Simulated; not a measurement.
# Pb: one candidate of a structure search, part 2 of 2

Where does this trial cell of Pb go when cell and atoms are let free?

DFT PBE, scalar-relativistic, plane waves, PAW. Earlier steps stand in the parts before.

**4. Relaxation on the finer mesh**

The end of the coarse run is made exact in the group found at a tolerance of 0.06 Å and reduced to its primitive cell.

Contents of input.yaml:

```yaml
crystal:
  lattice:
    - [2.8748124702, -1.899092112, 0.0]
    - [2.8748124702, 1.899092112, 0.0]
    - [-1.7336513445, 0.0, 2.9932427432]
  atoms:
    - { symbol: Pb, position: [0.5, 0.5, 0.5] }
basis:
  ecutwfc: 420
kpoints:
  mp_grid: { grid: [18, 18, 18] }
hamiltonian:
  xc: pbe
scf:
  occupations: { method: gaussian, width: 0.1 }
output:
  forces: true
  stress: true
  eigenvalues: true
  write_density: true
  write_potential: true
  elf: true
  volumetric_format: npy
relax:
  adjacent_minimum: "off"
  f_tol: 0.01
  max_steps: 80
  cell: { stress_tol: 0.05 }
```

Launch:

```
> dft run input.yaml --threads 1 --pin off --max-ram 2560MiB --backend cpu --events-out ev --progress --plain --runs-dir out
```

The log of the run:

```text
Warning: RAYON_NUM_THREADS=1 ignored (pool sized by the plan → 1); use --threads N
Engine: dft, x86_64-unknown-linux-gnu
Pseudopotentials: kind: paw
Pseudopotential: Pb, paw, valence charge 14, recommended cutoff 420 eV (normal), Pb.paw
Functional definition: PBE
  parameter kappa = 0.804
  parameter beta = 0.06672455060314922
  exchange = pbe_x(kappa = kappa, mu = beta*pi^2/3)
  correlation = pbe_c(beta = beta)
Crystal: 1 atoms, lattice volume = 32.683 Å³
Basis set: ecut = 420 eV, 655 PW (Γ), exchange–correlation on 48×48×48 points (8 copies of the dense FFT grid, shifted against one another)
Bands: 11, of which v1, the nominal top of the filled ones, is band 7 counted from 1 (6 counted from 0)
Symmetry: 4 space group operations
Space group: C2/m (ITA 12), of the structure as read, at distance tolerance 3.2e-5 Å
k-points: 1550 of 5832
Non-local potential: Pb, projectors of the file, l = 0: 2, l = 1: 2, l = 2: 2, l = 3: 2
PAW form: soft (Blöchl's): semilocal exchange-correlation on the pseudo side does not see the compensation charge
PAW one-centre angular grid: Pb, 590 points (default); XC on 64 Gauss nodes
Initial density: superposition of atomic densities (neutral atoms: chi_scale 0, normalization atom), corrected by the library's trained network
Initial wavefunctions: pseudopotential atomic-orbital guess
Functional: x = pbe(κ = 0.804, μ = 0.2195149727645171), c = pbe(β = 0.06672455060314922)
SCF iter   1: F=—  HF=-11906.383091 eV  |F-HF|=—  |Δ(HF+E_count)|=         —  Δρ=6.02e-4  dr2=7.21e-5  ethr=1.77e-3  ⟨swp⟩=5.6  Hψ=111467  notcnv=0
preconditioner: auto → none  [metal: Δε(μ)=0.002 eV  Ē_g=19.656 eV  σ=0.100 eV  W_gap=0.01  n_scr=8 (ndim 8)  ℏωp=24.3 eV  f_vac=0.000  D(μ)=0.53/eV (n_scr^D=0)  sad-step TF]
SCF iter   2: F=—  HF=-11906.382650 eV  |F-HF|=—  |Δ(HF+E_count)|=   4.40e-4  Δρ=4.33e-4  dr2=2.84e-5  ethr=5.15e-7  ⟨swp⟩=2.3  Hψ=40206  notcnv=0
SCF iter   3: F=—  HF=-11906.382684 eV  |F-HF|=—  |Δ(HF+E_count)|=   3.42e-5  Δρ=1.22e-4  dr2=3.30e-6  ethr=2.03e-7  ⟨swp⟩=3.0  Hψ=27672  notcnv=0
SCF iter   4: F=—  HF=-11906.382688 eV  |F-HF|=—  |Δ(HF+E_count)|=   4.14e-6  Δρ=2.97e-5  dr2=3.38e-7  ethr=2.35e-8  ⟨swp⟩=2.2  Hψ=21629  notcnv=0
iter 5 did not close the SCF: its close was put off for the readings that it lacked (scf_convergence_deferred on its scf_iter line)
SCF iter   5: F=-11906.382688 eV  HF=-11906.382688 eV  |F-HF|=3.15e-9  |Δ(HF+E_count)|=   8.81e-8  Δρ=3.85e-6  dr2=4.06e-9  ethr=2.41e-9  ⟨swp⟩=2.0  Hψ=27646  notcnv=0
SCF iter   6: F=-11906.382688 eV  HF=-11906.382688 eV  |F-HF|=5.51e-10  |Δ(HF+E_count)|=  5.93e-10  Δρ=1.06e-6  dr2=4.70e-10  ethr=2.90e-11  ⟨swp⟩=6.2  Hψ=109507  notcnv=0
SCF 1 converged in 6 iterations: F = -11906.382688 eV  dr2 = 4.70e-10
relax step   1: F+E_penalty+E_count = -11906.38268839 eV  Δ(F+E_penalty+E_count) = +0.000e0 eV  max|allowed force component| = 0.000e0 eV/Å  Δτ_max = 0.0000 Å  P = -0.348 GPa  Ω = 32.683 Å³  (6 SCF iters, dr2 threshold 1.00e-7 eV, accepted)
Crystal: 1 atoms, lattice volume = 32.411 Å³
Basis set: ecut = 420 eV, 633 PW (Γ), exchange–correlation on 48×48×48 points (8 copies of the dense FFT grid, shifted against one another)
Initial density: handed on by an earlier stage of this run
Initial wavefunctions: those handed on with the density
iter 1 solved again at ethr=5.37e-7 eV; its pass at ethr=3.10e-3 eV (dr2=7.51e-5 eV) is discarded
SCF iter   1: F=—  HF=-11906.398621 eV  |F-HF|=—  |Δ(HF+E_count)|=         —  Δρ=4.34e-4  dr2=9.30e-5  ethr=5.37e-7  ⟨swp⟩=2.5  Hψ=166508  notcnv=0
preconditioner: auto → none  [metal: Δε(μ)=0.005 eV  Ē_g=19.663 eV  σ=0.100 eV  W_gap=0.03  n_scr=8 (ndim 8)  ℏωp=24.4 eV  f_vac=0.000  D(μ)=0.53/eV (n_scr^D=0)]
SCF iter   2: F=—  HF=-11906.398602 eV  |F-HF|=—  |Δ(HF+E_count)|=   1.95e-5  Δρ=1.78e-4  dr2=1.38e-5  ethr=5.37e-7  ⟨swp⟩=1.0  Hψ=17224  notcnv=0
SCF iter   3: F=—  HF=-11906.398600 eV  |F-HF|=—  |Δ(HF+E_count)|=   1.20e-6  Δρ=2.28e-5  dr2=1.23e-7  ethr=9.85e-8  ⟨swp⟩=1.1  Hψ=17414  notcnv=0
SCF iter   4: F=-11906.398601 eV  HF=-11906.398601 eV  |F-HF|=8.65e-9  |Δ(HF+E_count)|=   4.63e-8  Δρ=5.59e-6  dr2=9.41e-9  ethr=7.14e-10  ⟨swp⟩=9.7  Hψ=117684  notcnv=0
SCF 2 converged in 4 iterations: F = -11906.398601 eV  dr2 = 9.41e-9
relax step   2: F+E_penalty+E_count = -11906.39860050 eV  Δ(F+E_penalty+E_count) = -1.591e-2 eV  max|allowed force component| = 0.000e0 eV/Å  Δτ_max = 0.0000 Å  P = -0.278 GPa  Ω = 32.411 Å³  energy of the carried Pulay correction = +3.945e-5 eV  (4 SCF iters, dr2 threshold 1.00e-7 eV, accepted)
Crystal: 1 atoms, lattice volume = 31.509 Å³
Basis set: ecut = 420 eV, 609 PW (Γ), exchange–correlation on 48×48×48 points (8 copies of the dense FFT grid, shifted against one another)
iter 1 solved again at ethr=4.58e-6 eV; its pass at ethr=3.10e-3 eV (dr2=6.41e-4 eV) is discarded
SCF iter   1: F=—  HF=-11906.412076 eV  |F-HF|=—  |Δ(HF+E_count)|=         —  Δρ=1.15e-3  dr2=6.92e-4  ethr=4.58e-6  ⟨swp⟩=2.0  Hψ=166772  notcnv=0
preconditioner: auto → none  [metal: Δε(μ)=0.001 eV  Ē_g=19.762 eV  σ=0.100 eV  W_gap=0.01  n_scr=8 (ndim 8)  ℏωp=24.8 eV  f_vac=0.000  D(μ)=0.88/eV (n_scr^D=8)]
SCF iter   2: F=—  HF=-11906.411906 eV  |F-HF|=—  |Δ(HF+E_count)|=   1.70e-4  Δρ=4.27e-4  dr2=8.57e-5  ethr=4.58e-6  ⟨swp⟩=1.1  Hψ=17175  notcnv=0
SCF iter   3: F=—  HF=-11906.411893 eV  |F-HF|=—  |Δ(HF+E_count)|=   1.30e-5  Δρ=6.17e-5  dr2=7.78e-7  ethr=6.12e-7  ⟨swp⟩=1.9  Hψ=19734  notcnv=0
SCF iter   4: F=-11906.411894 eV  HF=-11906.411894 eV  |F-HF|=3.10e-8  |Δ(HF+E_count)|=   6.35e-7  Δρ=1.81e-5  dr2=7.88e-8  ethr=7.14e-10  ⟨swp⟩=10.7  Hψ=129168  notcnv=0
SCF 3 converged in 4 iterations: F = -11906.411894 eV  dr2 = 7.88e-8
  Residual-converged pass: ⟨swp⟩=1.0  Hψ=23279  notcnv=0  max |occ|·‖R‖ = 7.1e-9 eV (tolerance 1.0e-8 eV)  dr2=7.88e-8  dr2_onsite=1.88e-8  max |Δocc| = 1.2e-9
relax step   3: F+E_penalty+E_count = -11906.41189377 eV  Δ(F+E_penalty+E_count) = -1.329e-2 eV  max|allowed force component| = 0.000e0 eV/Å  Δτ_max = 0.0000 Å  P = +0.658 GPa  Ω = 31.509 Å³  energy of the carried Pulay correction = +1.714e-4 eV  (4 SCF iters, dr2 threshold 1.00e-7 eV, accepted)
Crystal: 1 atoms, lattice volume = 32.114 Å³
Basis set: ecut = 420 eV, 615 PW (Γ), exchange–correlation on 48×48×48 points (8 copies of the dense FFT grid, shifted against one another)
iter 1 solved again at ethr=5.35e-8 eV; its pass at ethr=3.10e-3 eV (dr2=7.49e-6 eV) is discarded
SCF iter   1: F=—  HF=-11906.412942 eV  |F-HF|=—  |Δ(HF+E_count)|=         —  Δρ=2.18e-4  dr2=1.68e-5  ethr=5.35e-8  ⟨swp⟩=3.4  Hψ=167184  notcnv=0
eigensolver tolerance schedule calibrated: the retry pair's looser diagonalisation under-reported the residual by θ = 0.55 (0.12/decade); ethr = c·dr2/N_el runs at the constant in force after the calibration composes with the one it found (an armed cap, an earlier calibration), c = 7.4e-2
preconditioner: auto → none  [metal: Δε(μ)=0.001 eV  Ē_g=19.683 eV  σ=0.100 eV  W_gap=0.00  n_scr=8 (ndim 8)  ℏωp=24.5 eV  f_vac=0.000  D(μ)=0.84/eV (n_scr^D=8)]
SCF iter   2: F=—  HF=-11906.412938 eV  |F-HF|=—  |Δ(HF+E_count)|=   4.06e-6  Δρ=1.03e-4  dr2=1.87e-6  ethr=5.35e-8  ⟨swp⟩=2.0  Hψ=27923  notcnv=0
SCF iter   3: F=—  HF=-11906.412939 eV  |F-HF|=—  |Δ(HF+E_count)|=   1.14e-6  Δρ=4.07e-5  dr2=2.92e-7  ethr=9.87e-9  ⟨swp⟩=1.5  Hψ=17835  notcnv=0
SCF iter   4: F=-11906.412939 eV  HF=-11906.412939 eV  |F-HF|=1.27e-10  |Δ(HF+E_count)|=   2.31e-7  Δρ=1.09e-6  dr2=3.14e-10  ethr=5.27e-10  ⟨swp⟩=9.5  Hψ=114453  notcnv=0
SCF 4 converged in 4 iterations: F = -11906.412939 eV  dr2 = 3.14e-10
relax step   4: F+E_penalty+E_count = -11906.41293949 eV  Δ(F+E_penalty+E_count) = -1.046e-3 eV  max|allowed force component| = 0.000e0 eV/Å  Δτ_max = 0.0000 Å  P = -0.100 GPa  Ω = 32.114 Å³  energy of the carried Pulay correction = +8.604e-5 eV  (4 SCF iters, dr2 threshold 1.00e-7 eV, accepted)
Crystal: 1 atoms, lattice volume = 32.027 Å³
Basis set: ecut = 420 eV, 619 PW (Γ), exchange–correlation on 48×48×48 points (8 copies of the dense FFT grid, shifted against one another)
iter 1 solved again at ethr=1.86e-7 eV; its pass at ethr=3.10e-3 eV (dr2=2.61e-5 eV) is discarded
SCF iter   1: F=—  HF=-11906.413060 eV  |F-HF|=—  |Δ(HF+E_count)|=         —  Δρ=4.95e-5  dr2=7.69e-7  ethr=1.86e-7  ⟨swp⟩=3.6  Hψ=155696  notcnv=0
preconditioner: auto → none  [metal: Δε(μ)=0.001 eV  Ē_g=19.689 eV  σ=0.100 eV  W_gap=0.01  n_scr=8 (ndim 8)  ℏωp=24.6 eV  f_vac=0.000  D(μ)=0.81/eV (n_scr^D=0)]
SCF iter   2: F=—  HF=-11906.413060 eV  |F-HF|=—  |Δ(HF+E_count)|=   4.23e-7  Δρ=2.42e-5  dr2=1.36e-7  ethr=5.49e-9  ⟨swp⟩=2.1  Hψ=27956  notcnv=0
SCF iter   3: F=-11906.413060 eV  HF=-11906.413060 eV  |F-HF|=4.38e-9  |Δ(HF+E_count)|=   8.50e-8  Δρ=5.57e-6  dr2=7.36e-9  ethr=6.36e-10  ⟨swp⟩=9.7  Hψ=111564  notcnv=0
SCF 5 converged in 3 iterations: F = -11906.413060 eV  dr2 = 7.36e-9
relax step   5: F+E_penalty+E_count = -11906.41306013 eV  Δ(F+E_penalty+E_count) = -1.206e-4 eV  max|allowed force component| = 0.000e0 eV/Å  Δτ_max = 0.0000 Å  P = +0.004 GPa  Ω = 32.027 Å³  energy of the carried Pulay correction = +9.814e-5 eV  (3 SCF iters, dr2 threshold 8.91e-8 eV, accepted)
Crystal: 1 atoms, lattice volume = 32.037 Å³
Basis set: ecut = 420 eV, 629 PW (Γ), exchange–correlation on 48×48×48 points (8 copies of the dense FFT grid, shifted against one another)
iter 1 solved again at ethr=2.70e-8 eV; its pass at ethr=3.10e-3 eV (dr2=3.78e-6 eV) is discarded
SCF iter   1: F=—  HF=-11906.413116 eV  |F-HF|=—  |Δ(HF+E_count)|=         —  Δρ=7.95e-5  dr2=1.96e-6  ethr=2.70e-8  ⟨swp⟩=3.1  Hψ=160467  notcnv=0
preconditioner: auto → none  [metal: Δε(μ)=0.003 eV  Ē_g=19.689 eV  σ=0.100 eV  W_gap=0.02  n_scr=8 (ndim 8)  ℏωp=24.5 eV  f_vac=0.000  D(μ)=0.74/eV (n_scr^D=0)]
SCF iter   2: F=—  HF=-11906.413115 eV  |F-HF|=—  |Δ(HF+E_count)|=   7.92e-8  Δρ=3.95e-5  dr2=4.31e-7  ethr=1.40e-8  ⟨swp⟩=1.0  Hψ=17050  notcnv=0
SCF iter   3: F=-11906.413116 eV  HF=-11906.413116 eV  |F-HF|=2.17e-9  |Δ(HF+E_count)|=   2.35e-7  Δρ=3.31e-6  dr2=2.44e-9  ethr=7.29e-11  ⟨swp⟩=7.1  Hψ=113880  notcnv=0
SCF 6 converged in 3 iterations: F = -11906.413116 eV  dr2 = 2.44e-9
relax step   6: F+E_penalty+E_count = -11906.41311568 eV  Δ(F+E_penalty+E_count) = -5.555e-5 eV  max|allowed force component| = 0.000e0 eV/Å  Δτ_max = 0.0000 Å  P = -0.008 GPa  Ω = 32.037 Å³  energy of the carried Pulay correction = +9.690e-5 eV  (3 SCF iters, dr2 threshold 1.02e-8 eV, accepted)
Basis set: ecut = 420 eV, 629 PW (Γ), exchange–correlation on 48×48×50 points (8 copies of the dense FFT grid, shifted against one another)
Initial wavefunctions: pseudopotential atomic-orbital guess (no wavefunctions were taken with the density)
iter 1 solved again at ethr=5.45e-8 eV; its pass at ethr=3.10e-3 eV (dr2=7.63e-6 eV) is discarded
SCF iter   1: F=—  HF=-11906.413069 eV  |F-HF|=—  |Δ(HF+E_count)|=         —  Δρ=8.71e-5  dr2=3.24e-7  ethr=5.45e-8  ⟨swp⟩=3.1  Hψ=162146  notcnv=0
SCF iter   2: F=—  HF=-11906.413070 eV  |F-HF|=—  |Δ(HF+E_count)|=   5.13e-7  Δρ=4.32e-5  dr2=7.44e-8  ethr=2.31e-9  ⟨swp⟩=2.1  Hψ=24026  notcnv=0
SCF iter   3: F=—  HF=-11906.413070 eV  |F-HF|=—  |Δ(HF+E_count)|=   4.98e-7  Δρ=2.42e-6  dr2=8.47e-10  ethr=5.32e-10  ⟨swp⟩=2.8  Hψ=27543  notcnv=0
SCF iter   4: F=—  HF=-11906.413070 eV  |F-HF|=—  |Δ(HF+E_count)|=  9.30e-10  Δρ=6.35e-7  dr2=2.92e-11  ethr=6.05e-12  ⟨swp⟩=2.0  Hψ=27921  notcnv=0
SCF iter   5: F=-11906.413070 eV  HF=-11906.413070 eV  |F-HF|=7.28e-12  |Δ(HF+E_count)|=  1.06e-10  Δρ=1.07e-7  dr2=7.37e-13  ethr=1.00e-12  ⟨swp⟩=6.8  Hψ=83893  notcnv=0
SCF 7 converged in 5 iterations: F = -11906.413070 eV  dr2 = 7.37e-13
relax step   7: F+E_penalty+E_count = -11906.41307020 eV  Δ(F+E_penalty+E_count) = +4.548e-5 eV  max|allowed force component| = 0.000e0 eV/Å  Δτ_max = 0.0000 Å  P = -0.013 GPa  Ω = 32.037 Å³  stress off target by 2.94e-2 GPa  SCF on the basis re-selected at this cell (its energy is not comparable with the rows above)  (5 SCF iters)
basis re-selected at this cell: Δ(F+E_penalty+E_count) = +4.548e-5 eV, ΔP = -0.005 GPa vs the last step (what re-selecting the basis moved, of the pressure what is left beyond the Pulay correction that the steps carried, after the strain that the cell walked since its last selection, with what the two solves' SCF thresholds leave and, on support functions, any second-order correction that the steps lacked; it is no measure of the basis error at this ecutwfc). The dense FFT grid was sized anew with the basis: this SCF ran on 24×24×25 points, the steps before it on 24×24×24, so part of this shift can come from that change (see relax.cell in the input reference). This SCF's stress stands 2.94e-2 GPa from its target on what of the cell is left free (relax.cell.stress_tol is 5.00e-2 GPa) and its largest allowed force component is 0.00e0 eV/Å (relax.f_tol is 1.00e-2 eV/Å): within both
SCF converged after 5 iterations
Free energy (F): -11906.413070 eV
Harris-Foulkes:  -11906.413070 eV  (|F-HF|=7.28e-12)
Internal energy: -11906.409354 eV  (E = F + TS)
E sigma→0 (E₀):  -11906.411212 eV
Entropy (-TS):   -0.003716 eV (-3.716 meV/atom)
Fermi energy:    10.200834 eV
--- Per-component energies (eV) ---
  E_band       = -47.262338
  E_kinetic    = 288.318788
  E_local      = -1051.539330  (includes V_loc(G=0)·N_el)
  E_nonlocal   = 349.514500
  E_hartree    = 416.560127
  E_xc         = -220.553894
  E_vxc        = -132.179144  (∫ρ·V_xc dr)
  E_paw        = -10405.413088  (= ΣΔE_a)
  E_vpaw       = -334.497465  (= ΣTr[D̂ρ^β])
  E_aug_tail   = 0.000050  (compensation charges beyond the density's cutoff)
  E_ewald      = -1283.296506
  E_smearing   = -0.003716  (= −TS)
  E_closure    = 0.000000  (closes the sum)
  Σ components = -11906.413070   (vs F -11906.413070, Δ=0.00e0)
--- Forces (eV/Å), atoms counted from 1 ---
  atom   1  Pb     0.00000000     0.00000000    -0.00000000
  max |Σ_I F_I| component: 1.01e-28 eV/Å
--- Stress (GPa, compression-positive) ---
        0.018027      -0.000000       0.001213
       -0.000000      -0.027505       0.000000
        0.001213       0.000000      -0.029338
  P = ⅓ Tr σ = -0.0129 GPa (-0.129 kbar)
--- Band table (eV; the first three rows and the last of 1550) ---
  k-point 0: bands = ["-6.8871", "-6.8818", "-6.8496", "-6.7709", "-6.7402", "-1.2160", "17.1168", "17.1192", "17.2558", "19.8967", "20.8233"]
  k-point 1: bands = ["-6.8831", "-6.8804", "-6.8470", "-6.7707", "-6.7410", "-1.1597", "16.4395", "17.0337", "17.1331", "19.6997", "21.2134"]
  k-point 2: bands = ["-6.8777", "-6.8731", "-6.8394", "-6.7688", "-6.7423", "-0.9910", "14.9387", "16.8104", "16.9585", "19.4030", "21.9075"]
  k-point 1549: bands = ["-6.8903", "-6.8791", "-6.8472", "-6.6452", "-6.6325", "2.1449", "6.2414", "15.1319", "15.6344", "19.0283", "19.3842"]
--- Relaxed structure (6 steps of the walk, 6 accepted, 1 SCFs on fresh bases) ---
  F+E_penalty+E_count = -11906.41307020 eV   max|allowed force component| = 0.000e0 eV/Å   (the final SCF, on the basis selected at the relaxed cell)
  cell:  # Å, volume = 32.0366 Å³
    - [3.043162309545455, -1.808923482403202, -0.13767491465811302]
    - [3.043162309545455, 1.808923482403202, -0.13767491465811296]
    - [-1.9785210088157767, 1.5098904834470184e-17, 2.999362648360279]
  atoms:
    - { symbol: Pb, position: [0.49999999999999994, 0.49999999999999994, 0.49999999999999994] }
```

Wall time 8.4 min (1 thread of Intel Xeon at 2.50GHz (Skylake/Cascade Lake), shared host); peak memory 0.9 GiB.

Step by step:

```csv
step,E - E(step 1) (eV/cell),largest force component (eV/Å),pressure (GPa),volume (Å³)
1,0.0000,0.0000,-0.35,32.68
2,-0.0159,0.0000,-0.28,32.41
3,-0.0292,0.0000,0.66,31.51
4,-0.0303,0.0000,-0.10,32.11
5,-0.0304,0.0000,0.00,32.03
6,-0.0304,0.0000,-0.01,32.04
7,-0.0304,0.0000,-0.01,32.04
```

Step 1 is the start. Step 7 repeats the geometry before it on a plane-wave basis chosen anew for that cell, so its energy need not be comparable with the rows above.

Lengths and angles in the start's conventional setting:

|  | before | after | change |
| --- | --- | --- | --- |
| a (Å) | 5.750 | 6.093 | +6.0 % |
| b (Å) | 3.798 | 3.618 | -4.7 % |
| c (Å) | 3.459 | 3.593 | +3.9 % |
| β (°) | 120.08 | 126.00 | +4.9 % |
| volume (Å³/atom) | 32.68 | 32.04 | -2.0 % |
| shortest distance (Å) | 3.445 | 3.543 | +2.8 % |
| space group (0.01 Å) | C2/m | Immm | changed |

Forces and stress were held to the start's 4 operations: a distortion of lower symmetry was not tested.

The maps below are laid out on this run's own conventional cell (a, b, c = 3.593, 3.618, 4.929 Å).

Density in a lattice plane of the grid's cell (edges 3.59 and 4.93 Å, at 0.500 of the third edge), which holds Pb.

Ten even steps from ' ' (0.04 e/Å³) to '@' (10.34 e/Å³):
```
          ..::==**##**==::..        
            ..::======::..          
              ..........            
                                    
                                    
                                    
                                    
                                    
                                    
                                    
                                    
                                    
                                    
                                    
                                    
                                    
              ..........            
            ..::======::..          
          ..::==**##**==::..        
          ..--++%%@@%%++--..        
```
Columns run along the first of these edges and rows up along the second, over one cell in 18 and 20 even steps from the bottom left corner. Atoms in the plane (fractional): Pb at (0.50, 0.00).

ELF in the same plane.

Values, 12 rows by 8 columns:
```
0.20 0.31 0.40 0.23 0.05 0.23 0.40 0.31
0.20 0.27 0.35 0.42 0.40 0.42 0.35 0.27
0.20 0.21 0.28 0.34 0.35 0.34 0.28 0.21
0.20 0.19 0.18 0.21 0.23 0.21 0.18 0.19
0.20 0.19 0.16 0.13 0.12 0.13 0.16 0.19
0.19 0.18 0.15 0.11 0.09 0.11 0.15 0.18
0.20 0.19 0.16 0.13 0.12 0.13 0.16 0.19
0.20 0.19 0.18 0.21 0.23 0.21 0.18 0.19
0.20 0.21 0.28 0.34 0.35 0.34 0.28 0.21
0.20 0.27 0.35 0.42 0.40 0.42 0.35 0.27
0.20 0.31 0.40 0.23 0.05 0.23 0.40 0.31
0.20 0.32 0.40 0.08 0.00 0.08 0.40 0.32
```
Columns run along the first of these edges and rows up along the second, over one cell in 8 and 12 even steps from the bottom left corner. Atoms in the plane (fractional): Pb at (0.50, 0.00).

Both are smooth fields of the valence electrons: close to the nuclei they are not physical.

**5. Summary of results**

What follows sums up all 2 parts. Changes of volume or cell count from the first structure of part 1.

| quantity | value |
| --- | --- |
| symmetry at the end (tolerance 0.05 Å) | space group I4/mmm (No. 139) |
| conventional cell | a = 3.605 Å, b = 3.605 Å, c = 4.929 Å, α = 90.00°, β = 90.00°, γ = 90.00° |
| volume | 32.04 Å³/atom |
| energy over the standard state | 0.00 eV/atom |
| gap on the mesh | none (metal) |

In words: The symmetry goes from space group C2/m (No. 12) to space group I4/mmm (No. 139) (read at 0.05 Å; 0.001 Å gives C2/m (No. 12)), and the volume per atom grows by 5.7 % from the first guess. It is level with the element's standard state within the noise. No finished test with a distortion of lower symmetry is shown, so the end may be a saddle point. Spin-orbit coupling is left out for Pb.
